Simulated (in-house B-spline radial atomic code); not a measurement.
# Sg⁷⁷⁺: excited configurations

Wanted: excitation energies of Sg⁷⁷⁺ as differences of total energies (ΔSCF).

Method: Dirac-Hartree-Fock, average of configuration, Fermi nucleus, basis-set limit. Code: in-house B-spline radial atomic code version 1.

## Step 1: The system

- element: seaborgium (Z = 106)
- charge: +77
- electrons: 29
- configuration: [Ar] 3d10 4s1
- Hamiltonian: Dirac-Coulomb
- nucleus: Fermi, rms radius 5.967 fm

The outer shells:

[Ar] 3d10 4s1
```
[Ar] core
3d [↑↓][↑↓][↑↓][↑↓][↑↓]
4s [↑ ]
```

The boxes draw the filling by Hund's rule, which heavy ions in jj coupling don't follow; these runs average over all states of the configuration.

Settings, as recorded:

```ini
Z = 106
electrons = 29.0
configuration = [Ar] 3d10 4s1
hamiltonian = dirac
method = hf
spin_polarised = False
nucleus = fermi
rms_radius = 5.966643181944908
mass_number = 269
atomic_mass = 269.128495
speed_of_light = 137.035999084
```

From the earlier run of the reference: total energy -34745.660726 hartree. Levels, eight at most:

| orbital | occupation | energy (eV) | <r> (bohr) |
| --- | --- | --- | --- |
| 2p1/2 | 2 | -37635.6 | 0.03519 |
| 2p3/2 | 4 | -29610.9 | 0.04740 |
| 3s1/2 | 2 | -14037.5 | 0.1154 |
| 3p1/2 | 2 | -13595.5 | 0.1072 |
| 3p3/2 | 4 | -11576.5 | 0.1272 |
| 3d3/2 | 4 | -10937.5 | 0.1086 |
| 3d5/2 | 6 | -10564.2 | 0.1143 |
| 4s1/2 | 1 | -6965.91 | 0.2284 |

## Step 2: [Ar] 3d9 4s1 7p1

Settings: those of step 1 with these lines changed.

```diff
@@ -2,3 +2,3 @@
 electrons = 29.0
-configuration = [Ar] 3d10 4s1
+configuration = [Ar] 3d9 4s1 7p1
 hamiltonian = dirac
```

From the run's result record (rounded, not every field):

```text
status: converged
iterations: 7
energy [hartree]: {"total": -34421.5210992, "kinetic": 48138.1303301, "nuclear": -86617.8030581, "coulomb": 4433.07693789, "exact_exchange": -374.925309058}
breit [hartree]: {"gaunt": 64.31257, "retardation": -6.226475, "frequency_dependence": -1.894429}
qed [hartree]: {"self_energy": 64.4206, "uehling": -20.64389, "wichmann_kroll": 1.258465}
recoil [hartree]: 0.04011182
total_with_corrections [hartree]: -34320.2541485
orbitals [hartree, bohr; first row names the columns]:
  - ["name", "occ", "eps", "<r>"]
  - ["1s1/2", 2.0, -6320.5573, 0.010875]
  - ["2s1/2", 2.0, -1427.0981, 0.044559]
  - ["2p1/2", 2.0, -1390.9165, 0.035176]
  - ["2p3/2", 4.0, -1095.8244, 0.047368]
  - ["3s1/2", 2.0, -521.54036, 0.11507]
  - ["3p1/2", 2.0, -505.44931, 0.10686]
  - ["3p3/2", 4.0, -430.71602, 0.12672]
  - ["3d3/2", 3.6, -408.02963, 0.1081]
  - ["3d5/2", 5.4, -394.16512, 0.11371]
  - ["4s1/2", 1.0, -259.27187, 0.22711]
  - ["7p1/2", 0.33333, -72.257654, 0.79637]
  - ["7p3/2", 0.66667, -67.993024, 0.84722]
sum_r [bohr^k]: {"-1": 817.6541, "1": 3.382022, "2": 1.112359}
energy_minus_base [hartree]: 324.139627
energy_minus_base_with_corrections [hartree]: 323.663565
```

Run time: 0.42 s. Hardware: 1 thread, shared host.

energy_minus_base is the energy less that of the reference run.

## Step 3: Run with [Ar] 3d10 4p1

Settings: those of step 2 with these lines changed.

```diff
@@ -2,3 +2,3 @@
 electrons = 29.0
-configuration = [Ar] 3d9 4s1 7p1
+configuration = [Ar] 3d10 4p1
 hamiltonian = dirac
```

Result record:

```text
status: converged
iterations: 8
energy [hartree]: {"total": -34721.1017021, "kinetic": 48376.9237669, "nuclear": -87330.6139862, "coulomb": 4620.90657453, "exact_exchange": -388.318057365}
breit [hartree]: {"gaunt": 64.91691, "retardation": -6.314478, "frequency_dependence": -1.919121}
qed [hartree]: {"self_energy": 64.08767, "uehling": -20.51679, "wichmann_kroll": 1.251553}
recoil [hartree]: 0.03990494
total_with_corrections [hartree]: -34619.5560556
orbitals [hartree, bohr; first row names the columns]:
  - ["name", "occ", "eps", "<r>"]
  - ["1s1/2", 2.0, -6312.7615, 0.010875]
  - ["2s1/2", 2.0, -1419.4168, 0.044581]
  - ["2p1/2", 2.0, -1383.2672, 0.035189]
  - ["2p3/2", 4.0, -1088.3524, 0.047402]
  - ["3s1/2", 2.0, -515.90848, 0.11541]
  - ["3p1/2", 2.0, -499.82716, 0.10719]
  - ["3p3/2", 4.0, -425.61148, 0.12718]
  - ["3d3/2", 4.0, -402.11988, 0.10862]
  - ["3d5/2", 6.0, -388.39741, 0.11428]
  - ["4p1/2", 0.33333, -248.9897, 0.22251]
  - ["4p3/2", 0.66667, -222.65245, 0.25064]
sum_r [bohr^k]: {"-1": 824.3751, "1": 2.686249, "2": 0.3646969}
energy_minus_base [hartree]: 24.5590236
energy_minus_base_with_corrections [hartree]: 24.3616576
```

Wall time 0.36 s (1 thread, shared host).

## Step 4: Configuration [Ne] 3s2 3p5 3d10 4s1 8d1

Settings: those of step 3 with these lines changed.

```diff
@@ -2,3 +2,3 @@
 electrons = 29.0
-configuration = [Ar] 3d10 4p1
+configuration = [Ne] 3s2 3p5 3d10 4s1 8d1
 hamiltonian = dirac
```

Result record:

```text
status: converged
iterations: 7
energy [hartree]: {"total": -34345.686903, "kinetic": 47952.5422102, "nuclear": -86351.0633818, "coulomb": 4425.85973007, "exact_exchange": -373.025461458}
breit [hartree]: {"gaunt": 63.7216, "retardation": -6.150938, "frequency_dependence": -1.84135}
qed [hartree]: {"self_energy": 64.22733, "uehling": -20.61009, "wichmann_kroll": 1.255828}
recoil [hartree]: 0.04016764
total_with_corrections [hartree]: -34245.0443575
orbitals [hartree, bohr; first row names the columns]:
  - ["name", "occ", "eps", "<r>"]
  - ["1s1/2", 2.0, -6322.3431, 0.010873]
  - ["2s1/2", 2.0, -1427.3326, 0.044549]
  - ["2p1/2", 2.0, -1391.3217, 0.035189]
  - ["2p3/2", 4.0, -1095.9646, 0.047401]
  - ["3s1/2", 2.0, -521.24451, 0.1151]
  - ["3p1/2", 1.6667, -505.65665, 0.10685]
  - ["3p3/2", 3.3333, -431.03603, 0.1267]
  - ["3d3/2", 4.0, -407.8347, 0.10816]
  - ["3d5/2", 6.0, -394.00931, 0.11377]
  - ["4s1/2", 1.0, -259.51777, 0.22716]
  - ["8d3/2", 0.4, -50.399427, 1.1215]
  - ["8d5/2", 0.6, -49.817312, 1.1352]
sum_r [bohr^k]: {"-1": 815.1371, "1": 3.673543, "2": 1.769594}
energy_minus_base [hartree]: 399.973823
energy_minus_base_with_corrections [hartree]: 398.873356
```

Wall time 0.83 s (1 thread, shared host).

## Step 5: Run with [Ne] 3s2 3p5 3d10 4s1 4p1

Settings: those of step 4 with these lines changed.

```diff
@@ -2,3 +2,3 @@
 electrons = 29.0
-configuration = [Ne] 3s2 3p5 3d10 4s1 8d1
+configuration = [Ne] 3s2 3p5 3d10 4s1 4p1
 hamiltonian = dirac
```

Result record:

```text
status: converged
iterations: 8
energy [hartree]: {"total": -34528.1207006, "kinetic": 48177.3283093, "nuclear": -86857.8972026, "coulomb": 4527.44645739, "exact_exchange": -374.998264753}
breit [hartree]: {"gaunt": 64.11737, "retardation": -6.211151, "frequency_dependence": -1.860488}
qed [hartree]: {"self_energy": 64.28805, "uehling": -20.61873, "wichmann_kroll": 1.256558}
recoil [hartree]: 0.04020685
total_with_corrections [hartree]: -34427.1088717
orbitals [hartree, bohr; first row names the columns]:
  - ["name", "occ", "eps", "<r>"]
  - ["1s1/2", 2.0, -6317.7791, 0.010874]
  - ["2s1/2", 2.0, -1423.3736, 0.044558]
  - ["2p1/2", 2.0, -1387.2636, 0.035196]
  - ["2p3/2", 4.0, -1092.0656, 0.047412]
  - ["3s1/2", 2.0, -517.92169, 0.11518]
  - ["3p1/2", 1.6667, -502.30417, 0.10692]
  - ["3p3/2", 3.3333, -427.81454, 0.12682]
  - ["3d3/2", 4.0, -404.44955, 0.10828]
  - ["3d5/2", 6.0, -390.66216, 0.11391]
  - ["4s1/2", 1.0, -257.24458, 0.22774]
  - ["4p1/2", 0.33333, -250.19217, 0.22185]
  - ["4p3/2", 0.66667, -223.64828, 0.24978]
sum_r [bohr^k]: {"-1": 819.9186, "1": 2.786964, "2": 0.4043673}
energy_minus_base [hartree]: 217.540025
energy_minus_base_with_corrections [hartree]: 216.808841
```

Run time: 0.43 s. Hardware: 1 thread, shared host.

## Step 6: Configuration [Ar] 3d9 4s1 8p1

Settings: those of step 5 with these lines changed.

```diff
@@ -2,3 +2,3 @@
 electrons = 29.0
-configuration = [Ne] 3s2 3p5 3d10 4s1 4p1
+configuration = [Ar] 3d9 4s1 8p1
 hamiltonian = dirac
```

Result record:

```text
status: converged
iterations: 7
energy [hartree]: {"total": -34404.5097562, "kinetic": 48118.5427181, "nuclear": -86570.6782409, "coulomb": 4422.47384026, "exact_exchange": -374.8480737}
breit [hartree]: {"gaunt": 64.28966, "retardation": -6.222686, "frequency_dependence": -1.893359}
qed [hartree]: {"self_energy": 64.41716, "uehling": -20.64342, "wichmann_kroll": 1.258424}
recoil [hartree]: 0.0400955
total_with_corrections [hartree]: -34303.2638789
orbitals [hartree, bohr; first row names the columns]:
  - ["name", "occ", "eps", "<r>"]
  - ["1s1/2", 2.0, -6320.9898, 0.010875]
  - ["2s1/2", 2.0, -1427.4965, 0.044558]
  - ["2p1/2", 2.0, -1391.3209, 0.035175]
  - ["2p3/2", 4.0, -1096.2194, 0.047367]
  - ["3s1/2", 2.0, -521.90233, 0.11507]
  - ["3p1/2", 2.0, -505.81374, 0.10685]
  - ["3p3/2", 4.0, -431.07274, 0.12672]
  - ["3d3/2", 3.6, -408.39463, 0.10809]
  - ["3d5/2", 5.4, -394.5278, 0.11371]
  - ["4s1/2", 1.0, -259.59478, 0.22709]
  - ["8p1/2", 0.33333, -54.265273, 1.0647]
  - ["8p3/2", 0.66667, -51.472009, 1.1233]
sum_r [bohr^k]: {"-1": 817.2095, "1": 3.655379, "2": 1.702396}
energy_minus_base [hartree]: 341.15097
energy_minus_base_with_corrections [hartree]: 340.653834
```

Wall time 1.2 s (1 thread, shared host).

## Step 7: Energies above the reference

| net move | configuration | energy above the reference (eV) | with Breit, QED, recoil (eV) | largest <r> (bohr) |
| --- | --- | --- | --- | --- |
| 4s → 4p | [Ar] 3d10 4p1 | 668.29 | 662.91 | 0.251 |
| 3p → 4p | [Ne] 3s2 3p5 3d10 4s1 4p1 | 5919.57 | 5899.67 | 0.250 |
| 3d → 7p | [Ar] 3d9 4s1 7p1 | 8820.29 | 8807.33 | 0.847 |
| 3d → 8p | [Ar] 3d9 4s1 8p1 | 9283.19 | 9269.66 | 1.12 |
| 3p → 8d | [Ne] 3s2 3p5 3d10 4s1 8d1 | 10883.8 | 10853.9 | 1.14 |

Quantum defects of the promoted electron, δ = n − ζ/√(−2ε) with ζ = 78 and ε its orbital energy in hartree:

| promotion | δ |
| --- | --- |
| 3d → 7p | 0.380 |
| 3d → 8p | 0.381 |
| 3p → 8d | 0.204 |

**Reading.** The energies run from 668.29 eV (4s → 4p) to 10883.8 eV (3p → 8d). Koopmans' estimate of the ionisation threshold is 6965.91 eV; 3 configurations exceed it by over 2 % and could autoionise. Of those tabulated, the defect is largest for 8p (0.38) and least for 8d (0.20); at this charge much of the defect is relativistic. Two partly filled shells share a symmetry and can mix in the average, which may lower the energy, for: 3p → 4p. These are averages over configurations, without correlation, not spectroscopic levels.
